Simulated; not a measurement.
# Pb: what changed settings do

Aim: change settings of a sound input for Pb at random, sound and unsound, see how each run ends, and step back from each failure until it runs.

Computed with an electronic-structure code (DFT PBE, scalar-relativistic, plane waves, PAW for the reference; the trials change it, as their inputs show, unless a step's input says otherwise).

5 further runs of the same task are left out: 1 for a known fault of the program, 1 that didn't finish, 3 set aside as unsound or not needed.

### 1 The system as given

It takes space group P6_3/mmc (No. 194, hexagonal). The conventional cell has a = 3.472 Å, b = 3.472 Å, c = 5.997 Å, α = 90.00°, β = 90.00°, γ = 120.00°. Pb (site symmetry -6m2) has 12 Pb at 3.47 to 3.61 Å as nearest neighbours.

Coordinates:

```cif
data_structure
_symmetry_space_group_name_H-M 'P6_3/mmc'
_symmetry_Int_Tables_number 194
_cell_length_a 3.4716
_cell_length_b 3.4716
_cell_length_c 5.9974
_cell_angle_alpha 90.000
_cell_angle_beta 90.000
_cell_angle_gamma 120.000
_cell_volume 62.60
loop_
_atom_site_label
_atom_site_type_symbol
_atom_site_symmetry_multiplicity
_atom_site_Wyckoff_symbol
_atom_site_fract_x
_atom_site_fract_y
_atom_site_fract_z
_atom_site_occupancy
Pb1 Pb 2 c 0.33333 0.66667 0.25000 1
```

Source of the structure: the Materials Project (structure only). It is taken as it stands there.

### 2 The reference input

input.yaml reads:

```yaml
crystal:
  lattice:
    - [3.4715901269, 0.0, 0.0]
    - [-1.7357950634, 3.0064852414, 0.0]
    - [0.0, 0.0, 5.99738957]
  atoms:
    - { symbol: Pb, position: [0.33333333, 0.66666667, 0.25] }
    - { symbol: Pb, position: [0.66666667, 0.33333333, 0.75] }
basis:
  ecutwfc: 420
kpoints:
  mp_grid: { grid: [6, 6, 4] }
hamiltonian:
  xc: pbe
scf:
  occupations: { method: gaussian, width: 0.1 }
output:
  forces: true
  stress: true
  eigenvalues: true
```

Its results, from an earlier run: -11906.3564 eV/atom at zero smearing, pressure 1.30 GPa, largest force 0.000 eV/Å, no gap on the mesh, in 6 SCF cycles and 2.6 s.

These settings were drawn at random to show what each does; none of the numbers is a converged property of the crystal. Energies are extrapolated to zero smearing. Many trials also carry a cap on SCF cycles, which stays when other changes are undone.

### 3 Trial 1

input.yaml reads:

```yaml
crystal:
  lattice:
    - [3.4715901269, 0.0, 0.0]
    - [-1.7357950634, 3.0064852414, 0.0]
    - [0.0, 0.0, 5.99738957]
  atoms:
    - { symbol: Pb, position: [0.3909438209, 0.6666666667, 0.25] }
    - { symbol: Pb, position: [0.6666666667, 0.3333333333, 0.75] }
basis:
  precision: f64
kpoints:
  mp_grid: { grid: [6, 6, 4] }
hamiltonian:
  xc: pbe
  pseudopotentials: { kind: nc }
scf:
  occupations: { method: gaussian, width: 0.1 }
output:
  forces: true
  stress: true
  eigenvalues: true
```

Run with:

```bash
dft run input.yaml --threads 1 --pin off --max-ram 1331MiB --backend cpu --events-out ev --progress --plain --runs-dir out
```

Output, cut to the lines that bear on the results:

```text
Warning: RAYON_NUM_THREADS=1 ignored (pool sized by the plan → 1); use --threads N
[...]
Pseudopotentials: kind: nc
Pseudopotential: Pb, nc, valence charge 14, recommended cutoff 850 eV (normal), Pb.nc.paw
Functional definition: PBE
[...]
Crystal: 2 atoms, lattice volume = 62.596 Å³
Basis set: ecut = 850 eV, 3479 PW (Γ), exchange–correlation on 72×72×120 points (8 copies of the dense FFT grid, shifted against one another)
Bands: 18, of which v1, the nominal top of the filled ones, is band 14 counted from 1 (13 counted from 0)
Symmetry: 4 space group operations
Space group: P21/m (ITA 11), of the structure as read, at distance tolerance 4.0e-5 Å
k-points: 60 of 144
[...]
SCF iter   1: F=—  HF=-4509.304390 eV  |F-HF|=—  |Δ(HF+E_count)|=         —  Δρ=7.83e-3  dr2=6.02e-2  ethr=3.10e-3  ⟨swp⟩=13.2  Hψ=9234  notcnv=0
[...]
SCF iter   7: F=-4509.279338 eV  HF=-4509.279338 eV  |F-HF|=2.99e-9  |Δ(HF+E_count)|=   2.23e-8  Δρ=9.01e-6  dr2=3.17e-8  ethr=3.57e-10  ⟨swp⟩=17.5  Hψ=8945  notcnv=0
[...]
SCF converged after 7 iterations
Free energy (F): -4509.279338 eV
[...]
E sigma→0 (E₀):  -4509.275896 eV
Entropy (-TS):   -0.006885 eV (-3.442 meV/atom)
Fermi energy:    11.001973 eV
[...]
--- Forces (eV/Å), atoms counted from 1 ---
  atom   1  Pb    -0.00249997     0.02348842     0.00000000
  atom   2  Pb     0.00249997    -0.02348842     0.00000000
[...]
--- Stress (GPa, compression-positive) ---
        1.612574      -0.494321       0.000000
       -0.494321       1.726235       0.000000
        0.000000       0.000000       0.480731
  P = ⅓ Tr σ = 1.2732 GPa (12.732 kbar)
--- Band table (eV; the first three rows and the last of 60) ---
  k-point 0: bands = ["-6.1694", "-6.1588", "-6.1267", "-6.1185", "-6.1109", "-6.1021", "-6.0319", "-5.9887", "-5.9222", "-5.8726", "-0.6294", "2.3716", "6.7751", "16.7475", "17.2046", "17.2208", "18.1170", "18.7602"]
[...]
```

Run time: 28 s. Hardware: 1 thread of an x86-64 CPU, shared host; peak memory 0.4 GiB.

The run converges in 7 SCF iterations on 60 irreducible k-points: pressure 1.27 GPa, largest force 0.024 eV/Å, no gap on the mesh.

### 4 Trial 2

input.yaml reads:

```yaml
crystal:
  lattice:
    - [3.4715901269, 0.0, 0.0]
    - [-1.7357950634, 3.0064852414, 0.0]
    - [0.0, 0.0, 5.99738957]
  atoms:
    - { symbol: Pb, position: [0.3333333333, 0.6666666667, 0.25] }
    - { symbol: Pb, position: [0.6666666667, 0.3333333333, 0.75] }
basis:
  ecutwfc: 420
  ecutrho_ratio: 5
kpoints:
  mp_grid: { grid: [6, 6, 4] }
hamiltonian:
  xc: pbe
scf:
  occupations: { method: methfessel_paxton, width: "0.02 Ry" }
  n_extra_bands: 20
  max_iter: 40
output:
  forces: true
  stress: true
  eigenvalues: true
```

Run with:

```bash
dft run input.yaml --threads 1 --pin off --max-ram 1331MiB --backend cpu --events-out ev --progress --plain --runs-dir out
```

Output, cut to the lines that bear on the results:

```text
Warning: RAYON_NUM_THREADS=1 ignored (pool sized by the plan → 1); use --threads N
scf.n_extra_bands = 20 over 14 filled bands (N_el = 28.0): the run solves 34 bands
[...]
Pseudopotentials: kind: paw
Pseudopotential: Pb, paw, valence charge 14, recommended cutoff 420 eV (normal), Pb.paw
Functional definition: PBE
[...]
Crystal: 2 atoms, lattice volume = 62.596 Å³
Basis set: ecut = 420 eV, 1215 PW (Γ), exchange–correlation on 54×54×90 points (8 copies of the dense FFT grid, shifted against one another)
Bands: 34, of which v1, the nominal top of the filled ones, is band 14 counted from 1 (13 counted from 0)
Symmetry: 24 space group operations
Space group: P63/mmc (ITA 194), of the structure as read, at distance tolerance 4.0e-5 Å
k-points: 21 of 144
[...]
SCF iter   1: F=—  HF=-23812.717023 eV  |F-HF|=—  |Δ(HF+E_count)|=         —  Δρ=9.24e-4  dr2=5.82e-4  ethr=1.77e-3  ⟨swp⟩=7.9  Hψ=3814  notcnv=0  defer=53
[...]
SCF iter   6: F=-23812.716656 eV  HF=-23812.716656 eV  |F-HF|=1.20e-9  |Δ(HF+E_count)|=   2.22e-7  S|Δr|=    0.00e0  Δρ=3.89e-6  dr2=1.54e-8  ethr=3.57e-10  ⟨swp⟩=12.2  Hψ=4466  notcnv=0
[...]
SCF converged after 6 iterations
Stability not checked: this state was not tested for a lower state beside it, because cold or Methfessel-Paxton smearing, or corrected tetrahedra, fill the levels in a way that the test cannot read (fill_not_monotonic; see scf.lower_state_search)
Free energy (F): -23812.716656 eV
[...]
E sigma→0 (E₀):  -23812.715608 eV
Entropy (-TS):   -0.004194 eV (-2.097 meV/atom)
Fermi energy:    10.579870 eV
[...]
--- Forces (eV/Å), atoms counted from 1 ---
  atom   1  Pb    -0.00000000    -0.00000000     0.00000000
  atom   2  Pb     0.00000000     0.00000000     0.00000000
[...]
--- Stress (GPa, compression-positive) ---
        1.687991       0.000000       0.000000
        0.000000       1.687991       0.000000
        0.000000       0.000000       0.224717
  P = ⅓ Tr σ = 1.2002 GPa (12.002 kbar)
--- Band table (eV; the first three rows and the last of 21) ---
[...]
```

Run time: 3.2 s. Hardware: 1 thread of an x86-64 CPU, shared host; peak memory 0.34 GiB.

The run converges in 6 SCF iterations on 21 irreducible k-points: energy 1.38 meV per atom below the reference, pressure 1.20 GPa, no gap on the mesh.

### 5 Trial 3

input.yaml reads:

```yaml
crystal:
  lattice:
    - [3.4715901269, 0.0, 0.0]
    - [-1.7357950634, 3.0064852414, 0.0]
    - [0.0, 0.0, 5.99738957]
  atoms:
    - { symbol: Pb, position: [0.3333333333, 0.6666666667, 0.25] }
    - { symbol: Pb, position: [0.6666666667, 0.3333333333, 0.75] }
basis:
  ecutwfc: 420
kpoints:
  mp_grid: { grid: [2, 3, 1] }
hamiltonian:
  xc: pbe
  dispersion: rvv10
scf:
  occupations: { method: gaussian, width: 0.1 }
  max_iter: 57
output:
  forces: true
  stress: true
  eigenvalues: true
```

Run with:

```bash
dft run input.yaml --threads 1 --pin off --max-ram 1331MiB --backend cpu --events-out ev --progress --plain --runs-dir out
```

Output:

```text
Error: inconsistent input (hamiltonian.dispersion, hamiltonian.xc): `dispersion: rvv10` has no transferable b for PBE exchange — Sabatini et al. (2013) fitted b=6.3 to rPW86, and the PBE refits of Peng & Perdew (2017) are task-dependent (b=6.6 S22 / b=10.0 layered). Use `xc: {exchange: rpw86, correlation: pbe}` for the original rVV10 or `xc: r2scan` for the r²SCAN+rVV10 pairing
```

Wall time 0.02 s (1 thread, shared host); peak memory 0.05 GiB.

The program refuses the input.

### 6 Trial 3, with the dispersion correction set back

Changes to input.yaml since step 5:

```diff
@@ -14,3 +14,2 @@
   xc: pbe
-  dispersion: rvv10
 scf:
```

Run with:

```bash
dft run input.yaml --threads 1 --pin off --max-ram 1331MiB --backend cpu --events-out ev --progress --plain --runs-dir out
```

Output, cut to the lines that bear on the results:

```text
Warning: crystal.symmetry: narrowed to the stabiliser of the k-point mesh — unitary ops 24 → 4; excluded 20 operations that carry a point of the 2×3×1 mesh (shift [0, 0, 0]) off the mesh (the run samples exactly the mesh kpoints.mp_grid names, as under crystal.symmetry.detect: false, and [...]
Warning: RAYON_NUM_THREADS=1 ignored (pool sized by the plan → 1); use --threads N
[...]
Pseudopotentials: kind: paw
Pseudopotential: Pb, paw, valence charge 14, recommended cutoff 420 eV (normal), Pb.paw
Functional definition: PBE
[...]
Crystal: 2 atoms, lattice volume = 62.596 Å³
Basis set: ecut = 420 eV, 1215 PW (Γ), exchange–correlation on 48×48×90 points (8 copies of the dense FFT grid, shifted against one another)
Bands: 18, of which v1, the nominal top of the filled ones, is band 14 counted from 1 (13 counted from 0)
Symmetry: 4 space group operations
k-points: 4 of 6
[...]
SCF iter   1: F=—  HF=-23813.301498 eV  |F-HF|=—  |Δ(HF+E_count)|=         —  Δρ=1.04e-2  dr2=1.12e-1  ethr=1.77e-3  ⟨swp⟩=6.5  Hψ=341  notcnv=0
[...]
SCF iter   7: F=-23813.265218 eV  HF=-23813.265218 eV  |F-HF|=1.82e-9  |Δ(HF+E_count)|=   1.68e-8  Δρ=4.39e-6  dr2=1.25e-8  ethr=3.57e-10  ⟨swp⟩=6.5  Hψ=338  notcnv=0
[...]
SCF converged after 7 iterations
Free energy (F): -23813.265218 eV
[...]
E sigma→0 (E₀):  -23813.255409 eV
Entropy (-TS):   -0.019618 eV (-9.809 meV/atom)
Fermi energy:    9.771833 eV
[...]
--- Forces (eV/Å), atoms counted from 1 ---
  atom   1  Pb    -0.13266315     0.07167196     0.00000000
  atom   2  Pb     0.13266315    -0.07167196     0.00000000
[...]
--- Stress (GPa, compression-positive) ---
      -15.628148      -3.884187       0.000000
       -3.884187       4.306059       0.000000
        0.000000       0.000000      11.035753
  P = ⅓ Tr σ = -0.0954 GPa (-0.954 kbar)
--- Band table (eV) ---
  k-point 0: bands = ["-6.6487", "-6.6461", "-6.5249", "-6.5158", "-6.5098", "-6.4628", "-6.4574", "-6.3989", "-6.3950", "-6.2785", "-1.0354", "1.9687", "6.3152", "16.4467", "16.6067", "16.7397", "17.9968", "18.1440"]
[...]
```

Run time: 1.2 s. Hardware: 1 thread of an x86-64 CPU, shared host; peak memory 0.29 GiB.

The run converges in 7 SCF iterations on 4 irreducible k-points: energy 271 meV per atom below the reference, pressure -0.10 GPa, largest force 0.151 eV/Å, no gap on the mesh. It warns that the mesh lowers the symmetry.

### 7 Trial 4

input.yaml reads:

```yaml
crystal:
  lattice:
    - [3.4715901269, 0.0, 0.0]
    - [-1.7357950634, 3.0064852414, 0.0]
    - [0.0, 0.0, 5.99738957]
  atoms:
    - { symbol: Pb, position: [0.3333333333, 0.6666666667, 0.25] }
    - { symbol: Pb, position: [0.6666666667, 0.3333333333, 0.783347842], spin: -2.0 }
basis:
  ecutwfc: 420
kpoints:
  mp_grid: { grid: [6, 6, 4] }
hamiltonian:
  xc: pbe
scf:
  occupations: { method: gaussian, width: 0.1 }
  lower_state_search: "off"
  convergence: { dr2_threshold: "1e-13 eV" }
  max_iter: 99
output:
  forces: false
  stress: false
  eigenvalues: true
  populations: true
magnetization:
  spin_polarized: false
```

Run with:

```bash
dft run input.yaml --threads 1 --pin off --max-ram 1331MiB --backend cpu --events-out ev --progress --plain --runs-dir out
```

Output:

```text
Error: inconsistent input (magnetization.spin_polarized): false but per-atom `spin:`, `per_species`, `initial_magnetization`, `magnetic_field`, or `spin_locking` is set
```

It took 0.03 s on 1 thread, shared host; peak memory 0.05 GiB.

The program refuses the input.

### 8 Trial 4, with the spin settings set back

input.yaml reads:

```yaml
crystal:
  lattice:
    - [3.4715901269, 0.0, 0.0]
    - [-1.7357950634, 3.0064852414, 0.0]
    - [0.0, 0.0, 5.99738957]
  atoms:
    - { symbol: Pb, position: [0.3333333333, 0.6666666667, 0.25] }
    - { symbol: Pb, position: [0.6666666667, 0.3333333333, 0.783347842] }
basis:
  ecutwfc: 420
kpoints:
  mp_grid: { grid: [6, 6, 4] }
hamiltonian:
  xc: pbe
scf:
  occupations: { method: gaussian, width: 0.1 }
  convergence: { dr2_threshold: "1e-13 eV" }
  max_iter: 99
output:
  forces: false
  stress: false
  eigenvalues: true
```

Run with:

```bash
dft run input.yaml --threads 1 --pin off --max-ram 1331MiB --backend cpu --events-out ev --progress --plain --runs-dir out
```

Output, cut to the lines that bear on the results:

```text
Warning: RAYON_NUM_THREADS=1 ignored (pool sized by the plan → 1); use --threads N
[...]
Pseudopotentials: kind: paw
Pseudopotential: Pb, paw, valence charge 14, recommended cutoff 420 eV (normal), Pb.paw
Functional definition: PBE
[...]
Crystal: 2 atoms, lattice volume = 62.596 Å³
Basis set: ecut = 420 eV, 1215 PW (Γ)
Bands: 18, of which v1, the nominal top of the filled ones, is band 14 counted from 1 (13 counted from 0)
Symmetry: 12 space group operations
Space group: P-3m1 (ITA 164), of the structure as read, at distance tolerance 4.0e-5 Å
k-points: 24 of 144
[...]
SCF iter   1: F=—  HF=-23812.682160 eV  |F-HF|=—  |Δ(HF+E_count)|=         —  Δρ=1.40e-3  dr2=4.01e-3  ethr=1.77e-3  ⟨swp⟩=6.2  Hψ=2060  notcnv=0
[...]
SCF iter  12: F=-23812.679646 eV  HF=-23812.679646 eV  |F-HF|=3.64e-12  |Δ(HF+E_count)|=    0.00e0  Δρ=5.42e-9  dr2=1.90e-14  ethr=1.00e-12  ⟨swp⟩=4.1  Hψ=1093  notcnv=0
[...]
SCF converged after 12 iterations
Free energy (F): -23812.679646 eV
[...]
E sigma→0 (E₀):  -23812.674724 eV
Entropy (-TS):   -0.009844 eV (-4.922 meV/atom)
Fermi energy:    10.566495 eV
[...]
--- Band table (eV; the first three rows and the last of 24) ---
  k-point 0: bands = ["-6.5987", "-6.5840", "-6.5682", "-6.5682", "-6.5558", "-6.5558", "-6.4482", "-6.4482", "-6.3205", "-6.3205", "-1.1204", "1.9868", "6.3979", "16.4662", "16.4662", "16.8504", "18.0279", "18.0279"]
[...]
```

It took 2.9 s on 1 thread of an x86-64 CPU, shared host; peak memory 0.31 GiB.

The run converges in 12 SCF iterations on 24 irreducible k-points: energy 19.1 meV per atom above the reference, no gap on the mesh.

### 9 Trial 5

input.yaml reads:

```yaml
crystal:
  lattice:
    - [3.689114997, 0.0, 0.0]
    - [-1.8445574985, 3.1948673049, 0.0]
    - [0.0, 0.0, 6.3731774193]
  atoms:
    - { symbol: Pb, position: [0.3333333333, 0.6666666667, 0.25] }
    - { symbol: Pb, position: [0.6666666667, 0.3333333333, 0.75] }
basis:
  ecutwfc: 420
kpoints:
  mp_grid: { kspacing: 0.81 }
hamiltonian:
  xc: pbe
scf:
  occupations: { method: gaussian, width: 0.091 }
output:
  forces: true
  stress: true
  eigenvalues: true
```

Run with:

```bash
dft run input.yaml --threads 1 --pin off --max-ram 1331MiB --backend cpu --events-out ev --progress --plain --runs-dir out
```

Output, cut to the lines that bear on the results:

```text
Warning: RAYON_NUM_THREADS=1 ignored (pool sized by the plan → 1); use --threads N
[...]
Pseudopotentials: kind: paw
Pseudopotential: Pb, paw, valence charge 14, recommended cutoff 420 eV (normal), Pb.paw
Functional definition: PBE
[...]
Crystal: 2 atoms, lattice volume = 75.116 Å³
Basis set: ecut = 420 eV, 1485 PW (Γ), exchange–correlation on 50×50×90 points (8 copies of the dense FFT grid, shifted against one another)
Bands: 18, of which v1, the nominal top of the filled ones, is band 14 counted from 1 (13 counted from 0)
Symmetry: 24 space group operations
Space group: P63/mmc (ITA 194), of the structure as read, at distance tolerance 4.2e-5 Å
k-points: 6 of 18
[...]
SCF iter   1: F=—  HF=-23812.627631 eV  |F-HF|=—  |Δ(HF+E_count)|=         —  Δρ=2.01e-3  dr2=4.20e-3  ethr=1.77e-3  ⟨swp⟩=7.2  Hψ=515  notcnv=0
[...]
SCF iter   7: F=-23812.626289 eV  HF=-23812.626289 eV  |F-HF|=3.63e-9  |Δ(HF+E_count)|=   8.02e-8  Δρ=2.69e-6  dr2=4.17e-9  ethr=3.57e-10  ⟨swp⟩=5.5  Hψ=421  notcnv=0
[...]
SCF converged after 7 iterations
Free energy (F): -23812.626289 eV
[...]
E sigma→0 (E₀):  -23812.621745 eV
Entropy (-TS):   -0.009088 eV (-4.544 meV/atom)
Fermi energy:    7.381049 eV
[...]
--- Forces (eV/Å), atoms counted from 1 ---
  atom   1  Pb     0.00000000     0.00000000    -0.00000000
  atom   2  Pb     0.00000000    -0.00000000     0.00000000
[...]
--- Stress (GPa, compression-positive) ---
       -0.410480       0.000000       0.000000
        0.000000      -0.410480      -0.000000
        0.000000      -0.000000     -14.138168
  P = ⅓ Tr σ = -4.9864 GPa (-49.864 kbar)
--- Band table (eV; the first three rows and the last of 6) ---
  k-point 0: bands = ["-8.9750", "-8.9620", "-8.9291", "-8.9291", "-8.9215", "-8.9215", "-8.8849", "-8.8849", "-8.8186", "-8.8186", "-2.4156", "-0.2383", "4.7590", "13.0430", "13.0430", "13.2398", "14.2142", "14.2142"]
[...]
```

It took 1.4 s on 1 thread of an x86-64 CPU, shared host; peak memory 0.3 GiB.

The run converges in 7 SCF iterations on 6 irreducible k-points: energy 45.6 meV per atom above the reference, pressure -4.99 GPa, no gap on the mesh.

### 10 Trial 6

input.yaml reads:

```yaml
crystal:
  lattice:
    - [3.4715901269, 0.0, 0.0]
    - [-1.7357950634, 3.0064852414, 0.0]
    - [0.0, 0.0, 5.99738957]
  atoms:
    - { symbol: Pb, position: [0.3333333333, 0.6666666667, 0.25] }
    - { symbol: Pb, position: [0.6666666667, 0.3333333333, 0.75] }
basis:
  ecutwfc: 340
kpoints:
  mp_grid: { grid: [6, 6, 4] }
hamiltonian:
  xc: lda
scf:
  occupations: { method: gaussian, width: 0.1 }
  convergence: { dr2_threshold: "1e-10 eV" }
output:
  forces: true
  stress: true
  eigenvalues: true
```

Run with:

```bash
dft run input.yaml --threads 1 --pin off --max-ram 1331MiB --backend cpu --events-out ev --progress --plain --runs-dir out
```

Output, cut to the lines that bear on the results:

```text
Warning: basis.ecutwfc = 340 eV is below the records' recommended 420 eV, and the density's cutoff is lower with it unless basis.ecutrho_ratio is high enough to keep the records' density cutoff: compare with a run at a higher cutoff
Warning: RAYON_NUM_THREADS=1 ignored (pool sized by the plan → 1); use --threads N
[...]
Pseudopotentials: kind: paw
Pseudopotential: Pb, paw, valence charge 14, recommended cutoff 420 eV (normal), Pb.paw
Functional definition: SPW92
[...]
Crystal: 2 atoms, lattice volume = 62.596 Å³
Basis set: ecut = 340 eV, 895 PW (Γ)
Bands: 18, of which v1, the nominal top of the filled ones, is band 14 counted from 1 (13 counted from 0)
Symmetry: 24 space group operations
Space group: P63/mmc (ITA 194), of the structure as read, at distance tolerance 4.0e-5 Å
k-points: 21 of 144
[...]
SCF iter   1: F=—  HF=-23204.558162 eV  |F-HF|=—  |Δ(HF+E_count)|=         —  Δρ=4.94e-3  dr2=8.58e-3  ethr=1.77e-3  ⟨swp⟩=6.1  Hψ=1676  notcnv=0
[...]
SCF iter   8: F=-23204.553657 eV  HF=-23204.553657 eV  |F-HF|=1.09e-11  |Δ(HF+E_count)|=  7.86e-10  Δρ=2.60e-7  dr2=5.17e-11  ethr=1.00e-12  ⟨swp⟩=4.6  Hψ=1905  notcnv=0
[...]
SCF converged after 8 iterations
Free energy (F): -23204.553657 eV
[...]
E sigma→0 (E₀):  -23204.548649 eV
Entropy (-TS):   -0.010016 eV (-5.008 meV/atom)
Fermi energy:    10.213729 eV
[...]
--- Forces (eV/Å), atoms counted from 1 ---
  atom   1  Pb     0.00000000    -0.00000000     0.00000000
  atom   2  Pb    -0.00000000     0.00000000     0.00000000
[...]
--- Stress (GPa, compression-positive) ---
       -2.570016       0.000000       0.000000
        0.000000      -2.570016       0.000000
        0.000000       0.000000      -3.548202
  P = ⅓ Tr σ = -2.8961 GPa (-28.961 kbar)
--- Band table (eV; the first three rows and the last of 21) ---
  k-point 0: bands = ["-6.8471", "-6.8470", "-6.8116", "-6.8116", "-6.7965", "-6.7965", "-6.6982", "-6.6982", "-6.5803", "-6.5803", "-1.4552", "1.5096", "5.9997", "16.0793", "16.0793", "16.3258", "17.5942", "17.5942"]
[...]
```

Wall time 2 s (1 thread of an x86-64 CPU, shared host); peak memory 0.3 GiB.

The run converges in 8 SCF iterations on 21 irreducible k-points: pressure -2.90 GPa, no gap on the mesh. It warns that the cutoff lies under the recommended one.

(Continued in part 2 of 2.)
